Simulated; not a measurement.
# Si: C on a Si site

Aim: put C on a Si site into a supercell of Si (C2/m host), relax it, and see where its spin, its levels and any extra charge sit.

Computed with an electronic-structure code (DFT PBE, scalar-relativistic, plane waves, PAW, unless a step's input says otherwise).

## 1. The system as given

Symmetry: C2/m, No. 12, monoclinic system. Conventional cell: a = 13.829 Å, b = 3.846 Å, c = 6.333 Å, α = 90.00°, β = 96.77°, γ = 90.00°. Around Si (site symmetry m) lie 4 Si at 2.34 to 2.38 Å. Around Si (site symmetry m) lie 4 Si at 2.38 to 2.41 Å. Si (site symmetry m) has 4 Si at 2.32 to 2.34 Å in its first shell of neighbours. Si (site symmetry m) is surrounded by 4 Si at 2.32 to 2.41 Å.

As a file:

```cif
data_structure
_symmetry_space_group_name_H-M 'C2/m'
_symmetry_Int_Tables_number 12
_cell_length_a 13.8285
_cell_length_b 3.8459
_cell_length_c 6.3330
_cell_angle_alpha 90.000
_cell_angle_beta 96.773
_cell_angle_gamma 90.000
_cell_volume 334.46
loop_
_atom_site_label
_atom_site_type_symbol
_atom_site_symmetry_multiplicity
_atom_site_Wyckoff_symbol
_atom_site_fract_x
_atom_site_fract_y
_atom_site_fract_z
_atom_site_occupancy
Si1 Si 4 i 0.55553 0.50000 0.87396 1
Si2 Si 4 i 0.55900 0.00000 0.65340 1
Si3 Si 4 i 0.71274 0.50000 0.05731 1
Si4 Si 4 i 0.72711 0.00000 0.58558 1
```

The runs take a perfect supercell of 32 atoms; the defect goes to fractional position (0.218, 0.492, 0.382).

## 2. The perfect supercell

The input, input.yaml:

```yaml
crystal:
  lattice:
    - [-1.0e-06, -7.691861, 0.0]
    - [6.1674, 1.922965, 6.288814]
    - [-7.661131, 1.922965, 6.288814]
  atoms:
    - { symbol: Si, position: [0.218491, 0.492512, 0.381452] }
    - { symbol: Si, position: [0.468491, 0.992512, 0.881452] }
    - { symbol: Si, position: [0.718491, 0.492512, 0.381452] }
    - { symbol: Si, position: [0.968491, 0.992512, 0.881452] }
    - { symbol: Si, position: [0.031509, 0.007488, 0.118548] }
    - { symbol: Si, position: [0.281509, 0.507488, 0.618548] }
    - { symbol: Si, position: [0.531509, 0.007488, 0.118548] }
    - { symbol: Si, position: [0.781509, 0.507488, 0.618548] }
    - { symbol: Si, position: [0.163349, 0.885698, 0.767698] }
    - { symbol: Si, position: [0.663349, 0.885698, 0.767698] }
    - { symbol: Si, position: [0.413349, 0.385698, 0.267698] }
    - { symbol: Si, position: [0.913349, 0.385698, 0.267698] }
    - { symbol: Si, position: [0.086651, 0.614302, 0.732302] }
    - { symbol: Si, position: [0.586651, 0.614302, 0.732302] }
    - { symbol: Si, position: [0.336651, 0.114302, 0.232302] }
    - { symbol: Si, position: [0.836651, 0.114302, 0.232302] }
    - { symbol: Si, position: [0.014327, 0.241397, 0.815911] }
    - { symbol: Si, position: [0.514327, 0.241397, 0.815911] }
    - { symbol: Si, position: [0.264327, 0.741397, 0.315911] }
    - { symbol: Si, position: [0.764327, 0.741397, 0.315911] }
    - { symbol: Si, position: [0.235673, 0.258603, 0.684089] }
    - { symbol: Si, position: [0.735673, 0.258603, 0.684089] }
    - { symbol: Si, position: [0.485673, 0.758603, 0.184089] }
    - { symbol: Si, position: [0.985673, 0.758603, 0.184089] }
    - { symbol: Si, position: [0.146394, 0.019898, 0.565679] }
    - { symbol: Si, position: [0.646394, 0.019898, 0.565679] }
    - { symbol: Si, position: [0.396394, 0.519898, 0.065679] }
    - { symbol: Si, position: [0.896394, 0.519898, 0.065679] }
    - { symbol: Si, position: [0.103606, 0.480102, 0.934321] }
    - { symbol: Si, position: [0.603606, 0.480102, 0.934321] }
    - { symbol: Si, position: [0.353606, 0.980102, 0.434321] }
    - { symbol: Si, position: [0.853606, 0.980102, 0.434321] }
basis:
  ecutwfc: 420
  fft_grid_basis: typed
kpoints:
  mp_grid: { grid: [2, 2, 1] }
hamiltonian:
  xc: pbe
  pseudopotentials: { kind: paw }
scf:
  occupations: { method: gaussian, width: 0.05 }
output:
  forces: true
  stress: false
  eigenvalues: true
  bader: false
  write_density: true
  volumetric_format: npy
```

Launch:

```sh
dft run input.yaml --threads 4 --pin off --max-ram 10240MiB --backend cpu --events-out ev --progress --plain --runs-dir out
```

The log of the run (excerpt; [...] marks lines left out):

```text
Warning: RAYON_NUM_THREADS=4 ignored (pool sized by the plan → 4); use --threads N
[...]
Pseudopotentials: kind: paw
Pseudopotential: Si, paw, valence charge 4, recommended cutoff 420 eV (normal), Si.paw
Functional definition: PBE
[...]
Crystal: 32 atoms, lattice volume = 668.923 Å³
Basis set: ecut = 420 eV, 13067 PW (Γ), exchange–correlation on 108×128×144 points (8 copies of the dense FFT grid, shifted against one another)
Bands: 96, of which v1, the nominal top of the filled ones, is band 64 counted from 1 (63 counted from 0)
Symmetry: 8 space group operations
Space group: C2/m (ITA 12), of the structure as read, at distance tolerance 8.7e-5 Å
k-points: 4
[...]
SCF iter   7: F=-20342.882565 eV  HF=-20342.882565 eV  |F-HF|=3.61e-9  |Δ(HF+E_count)|=   1.77e-7  Δρ=7.72e-7  dr2=8.43e-9  ethr=7.81e-11  ⟨swp⟩=10.5  Hψ=1358  notcnv=0
[...]
SCF converged after 7 iterations
Free energy (F): -20342.882565 eV
[...]
E sigma→0 (E₀):  -20342.882558 eV
Entropy (-TS):   -0.000013 eV (-0.000 meV/atom)
Fermi energy:    6.127522 eV
[...]
--- Forces (eV/Å), atoms counted from 1 ---
  atom   1  Si    -0.06081520     0.03558333     0.04783417
  atom   2  Si    -0.06081520     0.03558333     0.04783417
  atom   3  Si    -0.06081520     0.03558333     0.04783417
  atom   4  Si    -0.06081520     0.03558333     0.04783417
  atom   5  Si     0.06081520    -0.03558333    -0.04783417
  atom   6  Si     0.06081520    -0.03558333    -0.04783417
  atom   7  Si     0.06081520    -0.03558333    -0.04783417
  atom   8  Si     0.06081520    -0.03558333    -0.04783417
[...]
--- Band table (eV) ---
[...]
```

Run time: 2.6 s. Hardware: 4 threads of Intel Xeon Platinum 8488C (Sapphire Rapids), shared host; peak memory 1.7 GiB.

(Part 1 of 4 ends here.)
